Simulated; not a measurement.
# [Ga(NMe2)H3]- (C₂H₉GaN−): one molecule under many settings

Aim: run [Ga(NMe2)H3]- (C₂H₉GaN−) under a spread of inputs, and see what each costs and gives.

Computed with an electronic-structure code, Gaussian basis. Level: the settings change from run to run.

**1. The geometry**

The geometry comes from an earlier relaxation with PBE-D4/def2-SVPD; it is a stationary point, not always the lowest conformer.

13 atoms, charge -1, spin multiplicity 1.

Atoms are counted from 1 here; the program's logs count them from 0.

Bond lengths: Ga1–N2 1.975 Å, Ga1–H11 1.621 Å, Ga1–H12 1.621 Å, Ga1–H13 1.636 Å, N2–C3 1.435 Å, N2–C4 1.435 Å, C3–H5 1.125 Å, C3–H6 1.110 Å, C3–H7 1.133 Å, C4–H8 1.110 Å, C4–H9 1.133 Å, C4–H10 1.125 Å. Angles: N2–Ga1–H11 106.1°, N2–Ga1–H12 106.1°, N2–Ga1–H13 108.5°, H11–Ga1–H12 113.8°, H11–Ga1–H13 111.1°, H12–Ga1–H13 111.0°, Ga1–N2–C3 116.3°, Ga1–N2–C4 116.2°, C3–N2–C4 111.2°, N2–C3–H5 111.9°, N2–C3–H6 110.7°, N2–C3–H7 114.1°, H5–C3–H6 107.5°, H5–C3–H7 105.5°, H6–C3–H7 106.8°, N2–C4–H8 110.7°, N2–C4–H9 114.1°, N2–C4–H10 111.9° and more.

**2. BLYP/pcseg-2**

File in.yaml:

```yaml
crystal:
  periodic: [false, false, false]
  atoms:
    - {symbol: Ga, position_ang: [-0.006566, -0.015559, -1.778698]}
    - {symbol: N, position_ang: [0.203722, 0.372319, 0.146288]}
    - {symbol: C, position_ang: [1.073265, -0.502632, 0.879144]}
    - {symbol: C, position_ang: [-1.004080, 0.632290, 0.875941]}
    - {symbol: H, position_ang: [1.367674, -0.064865, 1.872419]}
    - {symbol: H, position_ang: [2.006306, -0.695684, 0.310205]}
    - {symbol: H, position_ang: [0.619137, -1.513495, 1.117139]}
    - {symbol: H, position_ang: [-1.669135, 1.312778, 0.304772]}
    - {symbol: H, position_ang: [-1.610100, -0.295698, 1.113037]}
    - {symbol: H, position_ang: [-0.797202, 1.117391, 1.869292]}
    - {symbol: H, position_ang: [1.494366, -0.113068, -2.382867]}
    - {symbol: H, position_ang: [-0.879914, 1.205542, -2.389887]}
    - {symbol: H, position_ang: [-0.797464, -1.439320, -1.936784]}
basis:
  gaussian: {orbitals: pcseg-2}
total_charge: -1
hamiltonian: {xc: {name: BLYP}}
scf: {omitted_lower_state_checks: [starts]}
output: {forces: true}
```

Command:

```sh
> dft run in.yaml --threads 2 --pin off --events-out ev --progress --plain --max-ram 4352MiB
```

The program printed, shortened:

```text
Functional definition: BLYP
  name "BLYP"
  cite "Becke, Phys. Rev. A 38, 3098 (1988) doi:10.1103/PhysRevA.38.3098"
  cite "Lee, Yang & Parr, Phys. Rev. B 37, 785 (1988) doi:10.1103/PhysRevB.37.785"
[...]
1318 factors; their error is unknown
[...]
mean field -56092.06228847 eV, -2061.3452685359 hartree, gradient 2.9e-5 eV, S^2 0.000000; 0 other end points of the search recorded, 0 dependent functions left out
[...]
reference -56092.06271403 eV, -2061.3452841751 hartree; 30, 30 occupied and 229, 229 virtual orbitals, 1318 factors
Total energy: -56092.06271403 eV, -2061.3452841751 hartree
Atom 0 at    -0.006566    -0.015559    -1.778698 Å, force    -0.027725    -0.052114    -0.236349 eV/Å
Atom 1 at     0.203722     0.372319     0.146288 Å, force     0.098031     0.179667    -0.061309 eV/Å
Atom 2 at     1.073265    -0.502632     0.879144 Å, force     0.368262    -0.329906     0.259262 eV/Å
Atom 3 at    -1.004080     0.632290     0.875941 Å, force    -0.476858     0.132197     0.257937 eV/Å
Atom 4 at     1.367674    -0.064865     1.872419 Å, force    -0.053151    -0.114912    -0.213486 eV/Å
Atom 5 at     2.006306    -0.695684     0.310205 Å, force    -0.257464     0.061208     0.167023 eV/Å
Atom 6 at     0.619137    -1.513495     1.117139 Å, force     0.117734     0.207101    -0.028377 eV/Å
Atom 7 at    -1.669135     1.312778     0.304772 Å, force     0.190398    -0.183060     0.167730 eV/Å
Atom 8 at    -1.610100    -0.295698     1.113037 Å, force     0.110539     0.211141    -0.027977 eV/Å
Atom 9 at    -0.797202     1.117391     1.869292 Å, force    -0.067418    -0.106701    -0.213340 eV/Å
Atom 10 at     1.494366    -0.113068    -2.382867 Å, force     0.011819     0.004159    -0.021747 eV/Å
Atom 11 at    -0.879914     1.205542    -2.389887 Å, force    -0.003322     0.011897    -0.021338 eV/Å
Atom 12 at    -0.797464    -1.439320    -1.936784 Å, force    -0.010844    -0.020676    -0.028029 eV/Å
Dipole moment:     0.028438     0.052327     0.498661 e Å
Checks for a lower state left out: starts
```

Wall time 5 s (2 threads of Arm Neoverse V2, shared host).

Largest force 0.558 eV/Å.

**3. wB97M-V/def2-SVPD**

Set apart from the defaults: density fitting with def2-universal-jkfit.

in.yaml: that of step 2 with these lines changed.

```diff
@@ -17,6 +17,4 @@
 basis:
-  gaussian: {orbitals: pcseg-2}
+  gaussian: {orbitals: def2-SVPD, fitting: {mean_field: def2-universal-jkfit}}
 total_charge: -1
-hamiltonian: {xc: {name: BLYP}}
-scf: {omitted_lower_state_checks: [starts]}
-output: {forces: true}
+hamiltonian: {xc: {name: wB97M-V}}
```

Launched as before.

The program printed, shortened:

```text
Functional definition: wB97M-V
  name "wB97M-V"
  cite "Mardirossian & Head-Gordon, J. Chem. Phys. 144, 214110 (2016) doi:10.1063/1.4952647"
  cite "Becke, J. Chem. Phys. 107, 8554 (1997) doi:10.1063/1.475007"
  cite "Vydrov & Van Voorhis, J. Chem. Phys. 133, 244103 (2010) doi:10.1063/1.3521275"
  # Of w^i u^j: cxij and so on, Table III.
[...]
  gx(w, u) = 1 - cx + cx01*u + cx10*w
  gss(w, u) = css00 + css04*u^4 + css10*w + css20*w^2 + css43*w^4*u^3
  gos(w, u) = cos00 + cos10*w + (cos20 + cos21*u)*w^2 + (cos60 + cos61*u)*w^6
[...]
      + integral(e_c_pw_mod_opposite_spin*gos(b97_w_opposite, b97_u_opposite)) + vv10(b, c)
655 factors; integrals over basis functions are off by at most 3.8e-1 eV
655 factors; integrals over basis functions are off by at most 8.5e-5 eV
[...]
mean field -56074.99301861 eV, -2060.7179844384 hartree, gradient 5.6e-5 eV, S^2 0.000000; 0 other end points of the search recorded, 0 dependent functions left out
reference -56074.99308816 eV, -2060.7179869946 hartree; 30, 30 occupied and 140, 140 virtual orbitals, 655 factors
Total energy: -56074.99308816 eV, -2060.7179869946 hartree
```

It took 13 s on 2 threads of Arm Neoverse V2, shared host; peak memory 0.57 GiB.

**4. SVWN5/aug-cc-pVDZ**

This run has a point charge of 0.50 e beside it, the search for lower states set to off.

in.yaml: that of step 3 with these lines changed.

```diff
@@ -17,4 +17,6 @@
 basis:
-  gaussian: {orbitals: def2-SVPD, fitting: {mean_field: def2-universal-jkfit}}
+  gaussian: {orbitals: aug-cc-pVDZ, point_charges: [{charge: 0.50, position_ang: [5.098, 0.809, -0.658]}]}
 total_charge: -1
-hamiltonian: {xc: {name: wB97M-V}}
+hamiltonian: {xc: {name: SVWN5}}
+scf: {lower_state_search: off}
+output: {forces: true}
```

Launched as before.

The program printed, shortened:

```text
Functional definition: SVWN5
  name "SVWN5"
  cite "Dirac, Proc. Camb. Phil. Soc. 26, 376 (1930) doi:10.1017/S0305004100016108"
  cite "Slater, Phys. Rev. 81, 385 (1951) doi:10.1103/PhysRev.81.385"
  cite "Vosko, Wilk & Nusair, Can. J. Phys. 58, 1200 (1980) doi:10.1139/p80-159"
[...]
1730 factors; their error is unknown
[...]
mean field -55974.42380198 eV, -2057.0221338956 hartree, gradient 2.6e-6 eV, S^2 0.000000; 0 other end points of the search recorded, 0 dependent functions left out
[...]
reference -55974.42389939 eV, -2057.0221374755 hartree; 30, 30 occupied and 156, 156 virtual orbitals, 1730 factors
Total energy: -55974.42389939 eV, -2057.0221374755 hartree
Atom 0 at    -0.006566    -0.015559    -1.778698 Å, force    -0.256731     0.000055     0.270467 eV/Å
Atom 1 at     0.203722     0.372319     0.146288 Å, force     0.145843    -0.129015     0.065368 eV/Å
[...]
Atom 5 at     2.006306    -0.695684     0.310205 Å, force     0.075183    -0.036730    -0.134421 eV/Å
Atom 6 at     0.619137    -1.513495     1.117139 Å, force     0.003291     0.005950    -0.021508 eV/Å
Atom 7 at    -1.669135     1.312778     0.304772 Å, force     0.019501     0.017549    -0.061360 eV/Å
Atom 8 at    -1.610100    -0.295698     1.113037 Å, force     0.057246    -0.009258    -0.034050 eV/Å
Atom 9 at    -0.797202     1.117391     1.869292 Å, force     0.044896    -0.013685    -0.016354 eV/Å
Atom 10 at     1.494366    -0.113068    -2.382867 Å, force     0.075563     0.030668     0.103411 eV/Å
Atom 11 at    -0.879914     1.205542    -2.389887 Å, force     0.161318    -0.134428     0.102320 eV/Å
Atom 12 at    -0.797464    -1.439320    -1.936784 Å, force     0.156984     0.164727     0.037778 eV/Å
Dipole moment:    -0.239503     0.026463     0.505333 e Å
Checks for a lower state left out: stability, starts, cluster_reference, orbital_swaps, neighbouring_geometries, increment
```

It took 2.4 s on 2 threads of Arm Neoverse V2, shared host.

Largest force 0.571 eV/Å.

**5. MP2/def2-mTZVP**

Set apart from the defaults: atoms shaken by 0.03 Å.

File in.yaml:

```yaml
crystal:
  periodic: [false, false, false]
  atoms:
    - {symbol: Ga, position_ang: [0.041643, -0.069061, -1.800423]}
    - {symbol: N, position_ang: [0.220325, 0.407373, 0.184745]}
    - {symbol: C, position_ang: [1.043480, -0.546829, 0.849838]}
    - {symbol: C, position_ang: [-1.017597, 0.622179, 0.867403]}
    - {symbol: H, position_ang: [1.341042, -0.047441, 1.923688]}
    - {symbol: H, position_ang: [2.047611, -0.639154, 0.310540]}
    - {symbol: H, position_ang: [0.649535, -1.525488, 1.178120]}
    - {symbol: H, position_ang: [-1.708466, 1.355580, 0.314845]}
    - {symbol: H, position_ang: [-1.589161, -0.313086, 1.089751]}
    - {symbol: H, position_ang: [-0.772634, 1.085025, 1.873128]}
    - {symbol: H, position_ang: [1.498298, -0.109243, -2.352469]}
    - {symbol: H, position_ang: [-0.871024, 1.181079, -2.435097]}
    - {symbol: H, position_ang: [-0.808907, -1.486630, -1.937441]}
basis:
  gaussian: {orbitals: def2-mTZVP}
total_charge: -1
hamiltonian: {xc: {name: HF}}
correlation: {method: mp2}
scf: {omitted_lower_state_checks: [starts]}
output: {forces: true}
```

Same command.

The program printed, shortened:

```text
Functional definition: HF
  name "HF"
  cite "Fock, Z. Phys. 61, 126 (1930) doi:10.1007/BF01340294"
  parent pbe
[...]
1165 factors; integrals over basis functions are off by at most 9.8e-4 eV
[...]
mean field -56019.12678453 eV, -2058.6649382035 hartree, gradient 2.4e-6 eV, S^2 0.000000; 0 other end points of the search recorded, 0 dependent functions left out
12 core orbitals not correlated: weight in the atoms' cores, before any rotation towards them, 1.000 or more for the frozen orbitals, at most 0.000 for the correlated occupied ones
reference -56019.12678453 eV, -2058.6649382035 hartree; 18, 18 occupied and 90, 90 virtual orbitals, 1165 factors
second order -17.98773167 eV of doubles, -0.00000000 eV of singles
[...]
Total energy: -56037.11451620 eV, -2059.3259751500 hartree
Atom 0 at     0.041643    -0.069061    -1.800423 Å, force    -1.198114     0.628255     0.892112 eV/Å
[...]
Atom 4 at     1.341042    -0.047441     1.923688 Å, force    -0.359927    -1.040469    -1.749881 eV/Å
Atom 5 at     2.047611    -0.639154     0.310540 Å, force    -1.483167    -0.228393     0.602040 eV/Å
Atom 6 at     0.649535    -1.525488     1.178120 Å, force    -0.275267    -0.149529    -0.635223 eV/Å
Atom 7 at    -1.708466     1.355580     0.314845 Å, force     1.093745    -1.130613     0.642094 eV/Å
Atom 8 at    -1.589161    -0.313086     1.089751 Å, force     0.036285     0.295912    -0.161617 eV/Å
Atom 9 at    -0.772634     1.085025     1.873128 Å, force    -0.442913    -0.283440    -0.529508 eV/Å
Atom 10 at     1.498298    -0.109243    -2.352469 Å, force     0.623203    -0.125708    -0.267606 eV/Å
Atom 11 at    -0.871024     1.181079    -2.435097 Å, force     0.292534    -0.426484     0.149596 eV/Å
Atom 12 at    -0.808907    -1.486630    -1.937441 Å, force     0.265234     0.256498     0.032075 eV/Å
Dipole moment:     0.019317    -0.101752     0.446318 e Å
Checks for a lower state left out: starts
```

Wall time 3.6 s (2 threads of Arm Neoverse V2, shared host).

Largest force 3.946 eV/Å.

**6. The runs in one table**

| level | charge | multiplicity | geometry | functions | energy (eV) | time |
| --- | --- | --- | --- | --- | --- | --- |
| BLYP/pcseg-2 | -1 | 1 | relaxed | 259 | -56092.063 | 5 s |
| wB97M-V/def2-SVPD | -1 | 1 | relaxed | 170 | -56074.993 | 13 s |
| SVWN5/aug-cc-pVDZ | -1 | 1 | relaxed, point charge | 186 | -55974.424 | 2.4 s |
| MP2/def2-mTZVP | -1 | 1 | shaken | 120 | -56037.115 | 3.6 s |

**7. Results**

```
                                         quantity                     value
                                             runs                         4
                                         quickest  SVWN5/aug-cc-pVDZ, 2.4 s
                                          slowest   wB97M-V/def2-SVPD, 13 s
spread of total energies, same state and geometry                   17.1 eV
```

What this shows: Run time spans a factor of 5, from SVWN5/aug-cc-pVDZ to wB97M-V/def2-SVPD. The jobs differ in tasks and options as well as level. At the PBE-D4/def2-SVPD geometry and in the same state, runs without warnings or point charges leave forces up to 0.56 eV/Å (BLYP/pcseg-2), against 3.9 eV/Å where the atoms were moved.
